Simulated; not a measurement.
## InPt: the effect of functional

The system is InPt.

```
Pt In
1.0
     1.60327    0.92565    4.38560
    -1.60327    0.92565    4.38560
     0.00000   -1.85129    4.38560
Pt In
1 1
Direct
  0.00000 0.00000 0.00000
  0.50000 0.50000 0.50000
```

The cell comes from a database or a generator and needn't be the stable form of this composition.

The cell isn't the ideal one: volume scaled by 1.04.

Alike in all runs:

- Program: an electronic-structure code
- Task: single point
- Potentials or basis: all-electron LAPW, scalar-relativistic
- Cutoff: 247 eV (chosen from the basis error)
- Basis error allowed: 0.001 eV/atom
- k mesh: 10 × 10 × 10
- Occupations: fermi-dirac, width 0.05 eV
- Spin: no spin polarisation

| functional | pressure (GPa) |
| --- | --- |
| LDA | -14.2 |
| PBEsol | ? |
| r2SCAN | -8.7 |

Q: What does the run with functional PBEsol give?

A: Pressure -10.9 GPa.

Wall-clock times with 2 atoms in the input: PBEsol single point, 47 s; LDA single point, 51 s; r2SCAN single point, 64 s. They ran on one thread of Arm Neoverse V2. The times give a sense of scale, and aren't a controlled comparison. The hosts were shared, and the program was a development build.
